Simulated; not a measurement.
# ZrO (triplet): correlated methods under varied settings

What do other methods and options give for ZrO (triplet) at this geometry, and how long do they take?

Computed with an electronic-structure code, Gaussian basis. Level: the settings change from run to run.

24 further runs of the same task are left out: 11 for a known fault of the program, 3 that didn't finish, 10 set aside as unsound or not needed.

## Step 1: The geometry

The geometry is a PBE0/def2-TZVP stationary point (not a proven minimum). No spin-orbit coupling is included. Elements past krypton take def2 core potentials.

2 atoms, charge 0, spin multiplicity 3.

Atoms are counted from 1 here; the program's logs count them from 0.

Bond lengths: Zr1–O2 1.723 Å.

## Step 2: HF/def2-SVP

in.yaml

```yaml
crystal:
  periodic: [false, false, false]
  atoms:
    - {symbol: Zr, position_ang: [0.000000, 0.000000, 0.000000]}
    - {symbol: O, position_ang: [0.000000, 0.000000, 1.723000]}
basis:
  gaussian: {orbitals: def2-SVP}
magnetization: {spin_polarized: false, initial_magnetization: 2}
hamiltonian: {xc: hf}
output: {orbitals: {seedname: orbitals}}
```

Launch:

```
dft run in.yaml --threads 1 --pin off --events-out ev --progress --plain --max-ram 2393MiB
```

The log of the run:

```text
Functional definition: HF
  name "HF"
  cite "Fock, Z. Phys. 61, 126 (1930) doi:10.1007/BF01340294"
  parent pbe
  exchange = exact_x
  correlation = 0
456 factors; integrals over basis functions are off by at most 7.8e-4 eV
mean field evaluation 1: about -3293.1773 eV, gradient 5.7e1 eV
mean field evaluation 2: about -3293.2264 eV, gradient 5.7e1 eV
mean field evaluation 4: about -3300.7207 eV, gradient 2.5e0 eV
mean field evaluation 8: about -3300.7800 eV, gradient 2.7e-1 eV
mean field evaluation 16: about -3267.0110 eV, gradient 1.0e2 eV
mean field evaluation 32: about -3300.5229 eV, gradient 1.6e0 eV
mean field evaluation 64: about -3297.2838 eV, gradient 5.7e-1 eV
mean field evaluation 96: about -3295.3640 eV, gradient 1.6e1 eV
mean field evaluation 128: about -3296.3006 eV, gradient 4.9e-1 eV
mean field evaluation 160: about -3292.1493 eV, gradient 1.3e-1 eV
mean field evaluation 192: about -3294.4064 eV, gradient 1.9e1 eV
mean field evaluation 224: about -3287.3643 eV, gradient 6.1e1 eV
mean field -3300.78127180 eV, -121.3014743888 hartree, gradient 6.5e-5 eV, S^2 2.000000; 4 other end points of the search recorded, 0 dependent functions left out
reference -3300.78127180 eV, -121.3014743888 hartree; 11, 9 occupied and 34, 36 virtual orbitals, 456 factors
Total energy: -3300.78127180 eV, -121.3014743888 hartree
```

Run time: 0.78 s. Hardware: 1 thread of Arm Neoverse V2, shared host.

## Step 3: HF/def2-SVP

in.yaml, as its differences from that of step 2:

```diff
@@ -9,2 +9,2 @@
 hamiltonian: {xc: hf}
-output: {orbitals: {seedname: orbitals}}
+output: {forces: true, orbitals: {seedname: orbitals}}
```

Same command.

The log of the run (excerpt; [...] marks lines left out):

```text
Functional definition: HF
  name "HF"
  cite "Fock, Z. Phys. 61, 126 (1930) doi:10.1007/BF01340294"
  parent pbe
[...]
456 factors; integrals over basis functions are off by at most 7.8e-4 eV
[...]
mean field -3300.78127180 eV, -121.3014743888 hartree, gradient 6.5e-5 eV, S^2 2.000000; 4 other end points of the search recorded, 0 dependent functions left out
[...]
reference -3300.78127180 eV, -121.3014743888 hartree; 11, 9 occupied and 34, 36 virtual orbitals, 456 factors
Total energy: -3300.78127180 eV, -121.3014743888 hartree
Atom 0 at     0.000000     0.000000     0.000000 Å, force     0.000000     0.000000     0.382172 eV/Å
Atom 1 at     0.000000     0.000000     1.723000 Å, force    -0.000000    -0.000000    -0.382172 eV/Å
Dipole moment:     0.000000    -0.000000    -0.976127 e Å
```

It took 0.87 s on 1 thread of Arm Neoverse V2, shared host.

## Step 4: BCCD/def2-SVP

in.yaml, as its differences from that of step 3:

```diff
@@ -8,3 +8,4 @@
 magnetization: {spin_polarized: false, initial_magnetization: 2}
-hamiltonian: {xc: hf}
-output: {forces: true, orbitals: {seedname: orbitals}}
+hamiltonian: {xc: {name: r2SCAN}}
+correlation: {method: bccd, electrons: valence}
+output: {forces: true}
```

The command is unchanged.

The log of the run (excerpt; [...] marks lines left out):

```text
Functional definition: r2SCAN
  name "r2SCAN"
  cite "Furness, Kaplan, Ning, Perdew & Sun, J. Phys. Chem. Lett. 11, 8208 (2020) doi:10.1021/acs.jpclett.0c02405"
  cite "Furness, Kaplan, Ning, Perdew & Sun, J. Phys. Chem. Lett. 11, 9248 (2020) doi:10.1021/acs.jpclett.0c03077"
  parent r2scan
[...]
456 factors; integrals over basis functions are off by at most 7.8e-4 eV
[...]
mean field -3324.24576529 eV, -122.1637786197 hartree, gradient 1.9e-6 eV, S^2 2.000000; 8 other end points of the search recorded, 0 dependent functions left out
[...]
1 core orbitals not correlated: weight in the atoms' cores, before any rotation towards them, 1.000 or more for the frozen orbitals, at most 0.000 for the correlated occupied ones
reference -3300.17262439 eV, -121.2791070089 hartree; 10, 8 occupied and 34, 36 virtual orbitals, 456 factors
second order -12.33283576 eV of doubles, -0.60430406 eV of singles
cycle   1  -9.75192116 eV  change     3.1e0 eV  update   2.8e-1
[...]
cycle  17  -11.34468298 eV  change    8.3e-7 eV  update   8.2e-7
[...]
Total energy: -3311.51730737 eV, -121.6960164186 hartree
Atom 0 at     0.000000     0.000000     0.000000 Å, force    -0.000000    -0.000000    -0.290683 eV/Å
Atom 1 at     0.000000     0.000000     1.723000 Å, force     0.000000    -0.000000     0.290683 eV/Å
Dipole moment:    -0.000000     0.000000    -0.861308 e Å
```

Wall time 27 s (1 thread of Arm Neoverse V2, shared host); peak memory 0.28 GiB.

From the report: correlation -11.3447 eV; largest double amplitude 0.06.

## Step 5: The runs in one table

| level | correlated | functions | energy (eV) | time |
| --- | --- | --- | --- | --- |
| HF/def2-SVP |  | 45 | -3300.7813 | 0.78 s |
| HF/def2-SVP |  | 45 | -3300.7813 | 0.87 s |
| BCCD/def2-SVP (on r2SCAN orbitals) | valence | 45 | -3311.5173 | 27 s |

## Step 6: Summary of results

| quantity | value |
| --- | --- |
| runs | 3 |
| quickest | HF/def2-SVP, 0.78 s |
| slowest | BCCD/def2-SVP (on r2SCAN orbitals), 27 s |

Total energies in different bases, with other cores or another treatment of relativity can't be set against each other. BCCD/def2-SVP (on r2SCAN orbitals) took 35 times as long as HF/def2-SVP; the jobs differ in more than the method.
